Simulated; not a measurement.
**Al2Ru: convergence and cost**

The task, for Al2Ru: relax the cell with several choices of k mesh.

Method: DFT r2SCAN, scalar-relativistic, plane waves, PAW.

1 further run of the same task is left out (set aside as unsound or not needed). Runs told in other sessions of the task aren't counted.

### 1 The structure to begin with

It takes space group Fddd (No. 70, orthorhombic). Conventional cell: a = 4.705 Å, b = 7.980 Å, c = 8.783 Å, α = 90.00°, β = 90.00°, γ = 90.00°. Al (site symmetry 2) is surrounded by 5 Ru at 2.57 to 2.72 Å and 5 Al at 2.60 to 2.73 Å. Ru (site symmetry 222) is surrounded by 10 Al at 2.57 to 2.72 Å.

As a file:

```
Al Ru
1.0
     0.00000    3.98984    4.39153
     2.35247    0.00000    4.39153
     2.35247    3.98984    0.00000
Al Ru
4 2
Direct
  0.07906 0.42094 0.07906
  0.42094 0.07906 0.42094
  0.17094 0.82906 0.17094
  0.82906 0.17094 0.82906
  0.75000 0.75000 0.75000
  0.50000 0.50000 0.50000
```

The structure comes from the Materials Project (structure only); it is used as listed.

### 2 The base run, which the others are set against

Input file input.yaml:

```yaml
crystal:
  lattice:
    - [0.0, 3.9898374997, 4.3915250777]
    - [2.3524746913, 0.0, 4.3915250777]
    - [2.3524746913, 3.9898374997, 0.0]
  atoms:
    - { symbol: Al, position: [0.07906103, 0.42093897, 0.07906103] }
    - { symbol: Al, position: [0.42093897, 0.07906103, 0.42093897] }
    - { symbol: Al, position: [0.17093897, 0.82906103, 0.17093897] }
    - { symbol: Al, position: [0.82906103, 0.17093897, 0.82906103] }
    - { symbol: Ru, position: [0.75, 0.75, 0.75] }
    - { symbol: Ru, position: [0.5, 0.5, 0.5] }
basis:
  ecutwfc: 500
kpoints:
  mp_grid: { grid: [10, 10, 10] }
hamiltonian:
  xc: r2scan
scf:
  occupations: { method: gaussian, width: 0.01 }
output:
  forces: true
  stress: true
  eigenvalues: true
  populations: true
```


### 3 Relaxing with k mesh 1×1×1

Changes to input.yaml since step 2:

```diff
@@ -15,3 +15,3 @@
 kpoints:
-  mp_grid: { grid: [10, 10, 10] }
+  mp_grid: { grid: [1, 1, 1] }
 hamiltonian:
@@ -24,2 +24,6 @@
   eigenvalues: true
-  populations: true
+relax:
+  adjacent_minimum: "off"
+  f_tol: 0.01
+  max_steps: 60
+  cell: { stress_tol: 0.05 }
```

The run is started by

```bash
$ dft run input.yaml --threads 1 --pin off --max-ram 2560MiB --backend cpu --events-out ev --progress --plain --runs-dir out
```

Log:

```text
Warning: RAYON_NUM_THREADS=1 ignored (pool sized by the plan → 1); use --threads N
Engine: dft, x86_64-unknown-linux-gnu
Pseudopotentials: kind: paw
Pseudopotential: Al, paw, valence charge 3, recommended cutoff 500 eV (meta_gga), Al.paw
Pseudopotential: Ru, paw, valence charge 16, recommended cutoff 500 eV (meta_gga), Ru.paw
Functional definition: r2SCAN
  parameter k0 = 0.174
  parameter k1 = 0.065
  parameter a1 = 4.9479
  exchange = r2scan_x(k0 = k0, k1 = k1, a1 = a1)
  correlation = r2scan_c
Crystal: 6 atoms, lattice volume = 82.438 Å³
Basis set: ecut = 500 eV, 2075 PW (Γ), exchange–correlation on 180×160×144 points (64 copies of the dense FFT grid, shifted against one another)
Bands: 28, of which v1, the nominal top of the filled ones, is band 22 counted from 1 (21 counted from 0)
Symmetry: 8 space group operations
Space group: Fddd (ITA 70), of the structure as read, at distance tolerance 4.4e-5 Å
k-points: 1
Non-local potential: Al, projectors of the file, l = 0: 2, l = 1: 2, l = 2: 1
Non-local potential: Ru, projectors of the file, l = 0: 3, l = 1: 2, l = 2: 2, l = 3: 1
PAW form: soft (Blöchl's): semilocal exchange-correlation on the pseudo side does not see the compensation charge
PAW frozen core: Al, regenerated for the run's functional (the file was generated under x = pbe(κ = 0.804, μ = 0.2195149727645171), c = pbe(β = 0.06672455060314922))
PAW frozen core: Ru, regenerated for the run's functional (the file was generated under x = pbe(κ = 0.804, μ = 0.2195149727645171), c = pbe(β = 0.06672455060314922))
PAW one-centre angular grid: Al, 302 points (default); XC on 160 Gauss nodes
PAW one-centre angular grid: Ru, 590 points (default); XC on 160 Gauss nodes
Initial density: superposition of atomic densities (neutral atoms: chi_scale 0, normalization atom), corrected by the library's trained network
Initial wavefunctions: pseudopotential atomic-orbital guess
Functional: x = r2scan, c = r2scan; τ floored in thin density (d = 2e-4 eV/Å³)
SCF iter   1: F=—  HF=-13941.540683 eV  |F-HF|=—  |Δ(HF+E_count)|=         —  Δρ=6.39e-2  dr2=4.51e0  dr2_τ=2.77e-1  ethr=1.77e-3  ⟨swp⟩=6.0  Hψ=125  notcnv=0
preconditioner: auto → none  [insulator: Δε(μ)=1.826 eV  Ē_g=6.573 eV  σ=0.010 eV  W_gap=1.00  n_scr=16 (ndim 8)  ℏωp=21.6 eV  f_vac=0.000  D(μ)=0.00/eV (n_scr^D=0)  ε∞_Penn≈11.8]
SCF iter   2: F=—  HF=-13942.737673 eV  |F-HF|=—  |Δ(HF+E_count)|=    1.20e0  Δρ=9.06e-2  dr2=1.13e1  dr2_τ=9.65e-1  ethr=1.77e-3  ⟨swp⟩=3.0  Hψ=68  notcnv=0  defer=1  recentre
SCF iter   3: F=—  HF=-13940.972285 eV  |F-HF|=—  |Δ(HF+E_count)|=    1.77e0  Δρ=2.59e-2  dr2=5.03e-1  dr2_τ=7.38e-3  ethr=1.77e-3  ⟨swp⟩=3.0  Hψ=64  notcnv=0  defer=1
SCF iter   4: F=—  HF=-13940.922101 eV  |F-HF|=—  |Δ(HF+E_count)|=   5.02e-2  Δρ=2.81e-3  dr2=4.06e-3  dr2_τ=3.35e-4  ethr=1.14e-3  ⟨swp⟩=3.0  Hψ=61  notcnv=0  defer=1
SCF iter   5: F=—  HF=-13940.924521 eV  |F-HF|=—  |Δ(HF+E_count)|=   2.42e-3  Δρ=9.16e-4  dr2=4.33e-4  dr2_τ=1.41e-5  ethr=9.24e-6  ⟨swp⟩=2.0  Hψ=54  notcnv=0  defer=1
SCF iter   6: F=—  HF=-13940.925081 eV  |F-HF|=—  |Δ(HF+E_count)|=   5.61e-4  Δρ=1.40e-4  dr2=1.41e-5  dr2_τ=7.43e-7  ethr=9.84e-7  ⟨swp⟩=2.0  Hψ=46  notcnv=0  defer=1
SCF iter   7: F=—  HF=-13940.925099 eV  |F-HF|=—  |Δ(HF+E_count)|=   1.75e-5  Δρ=2.73e-5  dr2=3.61e-7  dr2_τ=9.36e-8  ethr=3.21e-8  ⟨swp⟩=2.0  Hψ=41  notcnv=0  defer=1
SCF iter   8: F=-13940.925099 eV  HF=-13940.925099 eV  |F-HF|=5.60e-9  |Δ(HF+E_count)|=   2.31e-7  Δρ=5.31e-6  dr2=1.09e-8  dr2_τ=1.87e-9  ethr=2.27e-10  ⟨swp⟩=9.0  Hψ=124  notcnv=0
SCF 1 converged in 8 iterations: F = -13940.925099 eV  dr2 = 1.09e-8
relax step   1: F+E_penalty+E_count = -13940.92509918 eV  Δ(F+E_penalty+E_count) = +0.000e0 eV  max|allowed force component| = 4.309e-1 eV/Å  Δτ_max = 0.0000 Å  P = +2.505 GPa  Ω = 82.438 Å³  (8 SCF iters, dr2 threshold 1.00e-7 eV, accepted)
Crystal: 6 atoms, lattice volume = 83.825 Å³
Basis set: ecut = 500 eV, 2121 PW (Γ), exchange–correlation on 180×160×144 points (64 copies of the dense FFT grid, shifted against one another)
Initial density: handed on by an earlier stage of this run
Initial wavefunctions: those handed on with the density
iter 1 solved again at ethr=1.83e-4 eV; its pass at ethr=3.10e-3 eV (dr2=8.03e-2 eV) is discarded
SCF iter   1: F=—  HF=-13941.160866 eV  |F-HF|=—  |Δ(HF+E_count)|=         —  Δρ=8.96e-3  dr2=8.25e-2  dr2_τ=1.54e-1  ethr=1.83e-4  ⟨swp⟩=1.0  Hψ=205  notcnv=0
preconditioner: auto → none  [insulator: Δε(μ)=1.677 eV  Ē_g=6.499 eV  σ=0.010 eV  W_gap=1.00  n_scr=16 (ndim 8)  ℏωp=21.5 eV  f_vac=0.000  D(μ)=0.00/eV (n_scr^D=0)  ε∞_Penn≈11.9]
SCF iter   2: F=—  HF=-13941.304818 eV  |F-HF|=—  |Δ(HF+E_count)|=   1.44e-1  Δρ=1.13e-2  dr2=1.72e-1  dr2_τ=1.60e-2  ethr=1.83e-4  ⟨swp⟩=2.0  Hψ=56  notcnv=0
SCF iter   3: F=—  HF=-13941.278185 eV  |F-HF|=—  |Δ(HF+E_count)|=   2.66e-2  Δρ=2.67e-3  dr2=3.24e-3  dr2_τ=1.95e-4  ethr=1.83e-4  ⟨swp⟩=2.0  Hψ=47  notcnv=0
SCF iter   4: F=—  HF=-13941.279087 eV  |F-HF|=—  |Δ(HF+E_count)|=   9.03e-4  Δρ=1.05e-3  dr2=3.59e-4  dr2_τ=4.51e-5  ethr=7.36e-6  ⟨swp⟩=2.0  Hψ=53  notcnv=0  defer=1
SCF iter   5: F=—  HF=-13941.279386 eV  |F-HF|=—  |Δ(HF+E_count)|=   2.98e-4  Δρ=1.33e-4  dr2=7.51e-6  dr2_τ=3.86e-7  ethr=8.16e-7  ⟨swp⟩=2.0  Hψ=46  notcnv=0  defer=1
SCF iter   6: F=—  HF=-13941.279398 eV  |F-HF|=—  |Δ(HF+E_count)|=   1.24e-5  Δρ=3.74e-5  dr2=9.36e-7  dr2_τ=6.63e-8  ethr=1.71e-8  ⟨swp⟩=2.0  Hψ=47  notcnv=0  defer=1
SCF iter   7: F=-13941.279399 eV  HF=-13941.279399 eV  |F-HF|=1.26e-8  |Δ(HF+E_count)|=   1.05e-6  Δρ=6.19e-6  dr2=2.10e-8  dr2_τ=7.97e-9  ethr=1.36e-9  ⟨swp⟩=7.0  Hψ=128  notcnv=0
SCF 2 converged in 7 iterations: F = -13941.279399 eV  dr2 = 2.10e-8
relax step   2: F+E_penalty+E_count = -13941.27939905 eV  Δ(F+E_penalty+E_count) = -3.543e-1 eV  max|allowed force component| = 6.515e-1 eV/Å  Δτ_max = 0.0150 Å  P = +1.431 GPa  Ω = 83.825 Å³  energy of the carried Pulay correction = -3.764e-4 eV  (7 SCF iters, dr2 threshold 6.00e-7 eV, accepted)
Crystal: 6 atoms, lattice volume = 84.231 Å³
Basis set: ecut = 500 eV, 2129 PW (Γ), exchange–correlation on 180×160×144 points (64 copies of the dense FFT grid, shifted against one another)
iter 1 solved again at ethr=2.16e-5 eV; its pass at ethr=3.10e-3 eV (dr2=9.51e-3 eV) is discarded
SCF iter   1: F=—  HF=-13941.349694 eV  |F-HF|=—  |Δ(HF+E_count)|=         —  Δρ=4.39e-3  dr2=9.85e-3  dr2_τ=2.64e-2  ethr=2.16e-5  ⟨swp⟩=3.0  Hψ=189  notcnv=0
preconditioner: auto → none  [insulator: Δε(μ)=1.813 eV  Ē_g=6.467 eV  σ=0.010 eV  W_gap=1.00  n_scr=16 (ndim 8)  ℏωp=21.4 eV  f_vac=0.000  D(μ)=0.00/eV (n_scr^D=0)  ε∞_Penn≈12.0]
SCF iter   2: F=—  HF=-13941.374325 eV  |F-HF|=—  |Δ(HF+E_count)|=   2.46e-2  Δρ=2.15e-3  dr2=1.71e-3  dr2_τ=8.79e-5  ethr=2.16e-5  ⟨swp⟩=2.0  Hψ=52  notcnv=0
SCF iter   3: F=—  HF=-13941.375350 eV  |F-HF|=—  |Δ(HF+E_count)|=   1.03e-3  Δρ=1.90e-3  dr2=4.36e-3  dr2_τ=3.46e-4  ethr=3.89e-6  ⟨swp⟩=2.0  Hψ=48  notcnv=0  recentre
SCF iter   4: F=—  HF=-13941.374734 eV  |F-HF|=—  |Δ(HF+E_count)|=   6.16e-4  Δρ=6.61e-4  dr2=2.49e-4  dr2_τ=2.11e-5  ethr=3.89e-6  ⟨swp⟩=2.0  Hψ=47  notcnv=0
SCF iter   5: F=—  HF=-13941.374767 eV  |F-HF|=—  |Δ(HF+E_count)|=   3.28e-5  Δρ=8.36e-5  dr2=2.15e-6  dr2_τ=1.72e-7  ethr=5.67e-7  ⟨swp⟩=3.0  Hψ=45  notcnv=0
SCF iter   6: F=-13941.374770 eV  HF=-13941.374769 eV  |F-HF|=1.25e-7  |Δ(HF+E_count)|=   2.21e-6  Δρ=1.78e-5  dr2=1.09e-7  dr2_τ=2.05e-8  ethr=1.36e-9  ⟨swp⟩=5.0  Hψ=118  notcnv=0
SCF 3 converged in 6 iterations: F = -13941.374770 eV  dr2 = 1.09e-7
relax step   3: F+E_penalty+E_count = -13941.37476954 eV  Δ(F+E_penalty+E_count) = -9.537e-2 eV  max|allowed force component| = 2.600e-1 eV/Å  Δτ_max = 0.0484 Å  P = +2.405 GPa  Ω = 84.231 Å³  energy of the carried Pulay correction = -4.853e-4 eV  (6 SCF iters, dr2 threshold 6.00e-7 eV, accepted)
[... 11 lines left out ...]
relax step   4: F+E_penalty+E_count = -13941.43808145 eV  Δ(F+E_penalty+E_count) = -6.331e-2 eV  max|allowed force component| = 1.468e-1 eV/Å  Δτ_max = 0.0298 Å  P = +2.142 GPa  Ω = 84.966 Å³  energy of the carried Pulay correction = -6.809e-4 eV  (6 SCF iters, dr2 threshold 6.00e-7 eV, accepted)
[... 11 lines left out ...]
relax step   5: F+E_penalty+E_count = -13941.49336056 eV  Δ(F+E_penalty+E_count) = -5.528e-2 eV  max|allowed force component| = 2.791e-2 eV/Å  Δτ_max = 0.0494 Å  P = +0.741 GPa  Ω = 86.940 Å³  energy of the carried Pulay correction = -1.199e-3 eV  (6 SCF iters, dr2 threshold 6.00e-7 eV, accepted)
[... 12 lines left out ...]
relax step   6: F+E_penalty+E_count = -13941.50626423 eV  Δ(F+E_penalty+E_count) = -1.290e-2 eV  max|allowed force component| = 1.521e-2 eV/Å  Δτ_max = 0.0324 Å  P = -0.413 GPa  Ω = 89.040 Å³  energy of the carried Pulay correction = -1.736e-3 eV  (7 SCF iters, dr2 threshold 6.00e-7 eV, accepted)
[... 9 lines left out ...]
relax step   7: F+E_penalty+E_count = -13941.50689054 eV  Δ(F+E_penalty+E_count) = -6.263e-4 eV  max|allowed force component| = 5.840e-3 eV/Å  Δτ_max = 0.0050 Å  P = +0.109 GPa  Ω = 88.955 Å³  energy of the carried Pulay correction = -1.715e-3 eV  (5 SCF iters, dr2 threshold 6.00e-7 eV, accepted)
[... 9 lines left out ...]
relax step   8: F+E_penalty+E_count = -13941.50690110 eV  Δ(F+E_penalty+E_count) = -1.056e-5 eV  max|allowed force component| = 1.832e-3 eV/Å  Δτ_max = 0.0007 Å  P = -0.005 GPa  Ω = 88.999 Å³  energy of the carried Pulay correction = -1.726e-3 eV  (4 SCF iters, dr2 threshold 3.50e-8 eV, accepted)
Basis set: ecut = 500 eV, 2255 PW (Γ), exchange–correlation on 192×144×160 points (64 copies of the dense FFT grid, shifted against one another)
Initial wavefunctions: pseudopotential atomic-orbital guess (no wavefunctions were taken with the density)
iter 1 solved again at ethr=1.06e-7 eV; its pass at ethr=3.10e-3 eV (dr2=4.68e-5 eV) is discarded
SCF iter   1: F=—  HF=-13941.508617 eV  |F-HF|=—  |Δ(HF+E_count)|=         —  Δρ=5.43e-4  dr2=1.61e-5  dr2_τ=9.32e-5  ethr=1.06e-7  ⟨swp⟩=3.0  Hψ=201  notcnv=0
SCF iter   2: F=—  HF=-13941.509435 eV  |F-HF|=—  |Δ(HF+E_count)|=   8.18e-4  Δρ=2.65e-4  dr2=3.25e-6  dr2_τ=2.68e-5  ethr=3.66e-8  ⟨swp⟩=2.0  Hψ=46  notcnv=0
SCF iter   3: F=—  HF=-13941.509736 eV  |F-HF|=—  |Δ(HF+E_count)|=   3.01e-4  Δρ=4.58e-5  dr2=1.66e-6  dr2_τ=4.81e-7  ethr=7.39e-9  ⟨swp⟩=2.0  Hψ=48  notcnv=0
SCF iter   4: F=—  HF=-13941.509738 eV  |F-HF|=—  |Δ(HF+E_count)|=   2.43e-6  Δρ=3.33e-5  dr2=1.13e-6  dr2_τ=2.23e-7  ethr=3.78e-9  ⟨swp⟩=2.0  Hψ=40  notcnv=0
SCF iter   5: F=—  HF=-13941.509740 eV  |F-HF|=—  |Δ(HF+E_count)|=   1.50e-6  Δρ=1.43e-5  dr2=2.03e-7  dr2_τ=3.07e-8  ethr=2.57e-9  ⟨swp⟩=2.0  Hψ=41  notcnv=0
SCF iter   6: F=—  HF=-13941.509740 eV  |F-HF|=—  |Δ(HF+E_count)|=   3.84e-7  Δρ=3.12e-6  dr2=1.07e-8  dr2_τ=9.55e-10  ethr=4.61e-10  ⟨swp⟩=2.0  Hψ=41  notcnv=0
SCF iter   7: F=-13941.509740 eV  HF=-13941.509740 eV  |F-HF|=2.04e-10  |Δ(HF+E_count)|=   1.50e-8  Δρ=2.78e-7  dr2=3.46e-11  dr2_τ=1.56e-11  ethr=1.00e-12  ⟨swp⟩=4.0  Hψ=120  notcnv=0
SCF 9 converged in 7 iterations: F = -13941.509740 eV  dr2 = 3.46e-11
relax step   9: F+E_penalty+E_count = -13941.50974011 eV  Δ(F+E_penalty+E_count) = -2.839e-3 eV  max|allowed force component| = 1.866e-3 eV/Å  Δτ_max = 0.0000 Å  P = +0.016 GPa  Ω = 88.999 Å³  stress off target by 4.41e-2 GPa  SCF on the basis re-selected at this cell (its energy is not comparable with the rows above)  (7 SCF iters)
basis re-selected at this cell: Δ(F+E_penalty+E_count) = -2.839e-3 eV, ΔP = +0.020 GPa vs the last step (what re-selecting the basis moved, of the pressure what is left beyond the Pulay correction that the steps carried, after the strain that the cell walked since its last selection, with what the two solves' SCF thresholds leave and, on support functions, any second-order correction that the steps lacked; it is no measure of the basis error at this ecutwfc). The dense FFT grid was sized anew with the basis: this SCF ran on 48×36×40 points, the steps before it on 45×40×36, so part of this shift can come from that change (see relax.cell in the input reference). This SCF's stress stands 4.41e-2 GPa from its target on what of the cell is left free (relax.cell.stress_tol is 5.00e-2 GPa) and its largest allowed force component is 1.87e-3 eV/Å (relax.f_tol is 1.00e-2 eV/Å): within both
SCF converged after 7 iterations
Free energy (F): -13941.509740 eV
Harris-Foulkes:  -13941.509740 eV  (|F-HF|=2.04e-10)
Internal energy: -13941.509740 eV  (E = F + TS)
E sigma→0 (E₀):  -13941.509740 eV
Fermi energy:    13.291196 eV
--- Per-component energies (eV) ---
  E_band       = -378.567876
  E_kinetic    = 1129.538877
  E_local      = -4295.009569  (includes V_loc(G=0)·N_el)
  E_nonlocal   = 725.085397
  E_hartree    = 1575.225626
  E_xc         = -516.853490
  E_vxc        = -660.410421  (∫ρ·V_xc dr)
  E_paw        = -8851.856773  (= ΣΔE_a)
  E_vpaw       = -471.101262  (= ΣTr[D̂ρ^β])
  E_aug_tail   = 0.000176  (compensation charges beyond the density's cutoff)
  E_vtau       = 42.877474  (kinetic-family band-sum trace: ∫τ·v_τ [+ j·A + Jᵃ·Aᵃ] dr)
  E_ewald      = -3706.777641
  E_core_change = -0.862343  (= ΣΔE_core)
  E_smearing   = -0.000000  (= −TS)
  E_closure    = 0.000000  (closes the sum)
  Σ components = -13941.509740   (vs F -13941.509740, Δ=0.00e0)
--- Forces (eV/Å), atoms counted from 1 ---
  atom   1  Al    -0.00000000     0.00186620     0.00000000
  atom   2  Al     0.00000000    -0.00186620     0.00000000
  atom   3  Al     0.00000000    -0.00186620    -0.00000000
  atom   4  Al    -0.00000000     0.00186620     0.00000000
  atom   5  Ru    -0.00000000    -0.00000000     0.00000000
  atom   6  Ru     0.00000000     0.00000000    -0.00000000
  max |Σ_I F_I| component: 6.63e-24 eV/Å
--- Stress (GPa, compression-positive) ---
        0.020956      -0.000000      -0.000000
       -0.000000       0.044083      -0.000000
       -0.000000      -0.000000      -0.017706
  P = ⅓ Tr σ = 0.0158 GPa (0.158 kbar)
--- Band table (eV) ---
  k-point 0: bands = ["-62.4650", "-62.4576", "-31.8963", "-31.8912", "-31.6215", "-31.5797", "-31.5661", "-31.5319", "1.8633", "6.9829", "7.6472", "8.4838", "8.6338", "8.9125", "9.1682", "9.1716", "9.2010", "10.3144", "10.5072", "10.7633", "11.4982", "12.5780", "14.0044", "14.8854", "15.2234", "15.3319", "15.6800", "17.0427"]
--- Relaxed structure (8 steps of the walk, 8 accepted, 1 SCFs on fresh bases) ---
  F+E_penalty+E_count = -13941.50974011 eV   max|allowed force component| = 1.866e-3 eV/Å   (the final SCF, on the basis selected at the relaxed cell)
  cell:  # Å, volume = 88.9988 Å³
    - [0.0, 4.566449786491596, 4.284478316098659]
    - [2.274456797948733, 0.0, 4.284478316098659]
    - [2.274456797948733, 4.566449786491596, 0.0]
  atoms:
    - { symbol: Al, position: [0.10152228640359001, 0.3984777135964101, 0.1015222864035899] }
    - { symbol: Al, position: [0.3984777135964102, 0.1015222864035899, 0.3984777135964101] }
    - { symbol: Al, position: [0.14847771359641015, 0.8515222864035901, 0.14847771359640993] }
    - { symbol: Al, position: [0.8515222864035902, 0.14847771359641004, 0.85152228640359] }
    - { symbol: Ru, position: [0.7500000000000002, 0.7500000000000002, 0.75] }
    - { symbol: Ru, position: [0.5000000000000002, 0.5, 0.4999999999999999] }
```

Wall time 24 s (1 thread of Intel Xeon 6975P-C (Granite Rapids), shared host); peak memory 0.66 GiB.

Relaxation path:

| step | E - E(step 1) (eV/cell) | largest force component (eV/Å) | pressure (GPa) | volume (Å³) |
| --- | --- | --- | --- | --- |
| 1 | 0.0000 | 0.4309 | 2.50 | 82.44 |
| 2 | -0.3543 | 0.6515 | 1.43 | 83.83 |
| 3 | -0.4497 | 0.2600 | 2.41 | 84.23 |
| 4 | -0.5130 | 0.1468 | 2.14 | 84.97 |
| 5 | -0.5683 | 0.0279 | 0.74 | 86.94 |
| 6 | -0.5812 | 0.0152 | -0.41 | 89.04 |
| 7 | -0.5818 | 0.0058 | 0.11 | 88.95 |
| 8 | -0.5818 | 0.0018 | 0.00 | 89.00 |
| 9 | -0.5846 | 0.0019 | 0.02 | 89.00 |

Step 1 is the start. Step 9 repeats the geometry before it on a plane-wave basis chosen anew for that cell, so its energy need not be comparable with the rows above.

Lengths and angles in the start's conventional setting:

|  | before | after | change |
| --- | --- | --- | --- |
| a (Å) | 4.705 | 4.549 | -3.3 % |
| b (Å) | 7.980 | 9.133 | +14.5 % |
| c (Å) | 8.783 | 8.569 | -2.4 % |
| volume (Å³/atom) | 13.74 | 14.83 | +8.0 % |
| shortest distance (Å) | 2.570 | 2.463 | -4.1 % |
| space group (0.01 Å) | Fddd | Fddd | same |

Forces and stress were held to the start's 8 operations: a distortion of lower symmetry was not tested.

Read-out: -2323.5850 eV/atom at zero smearing, volume 14.83 Å³/atom and a gap of 1.43 eV on the mesh.

(Continued in part 2 of 2.)
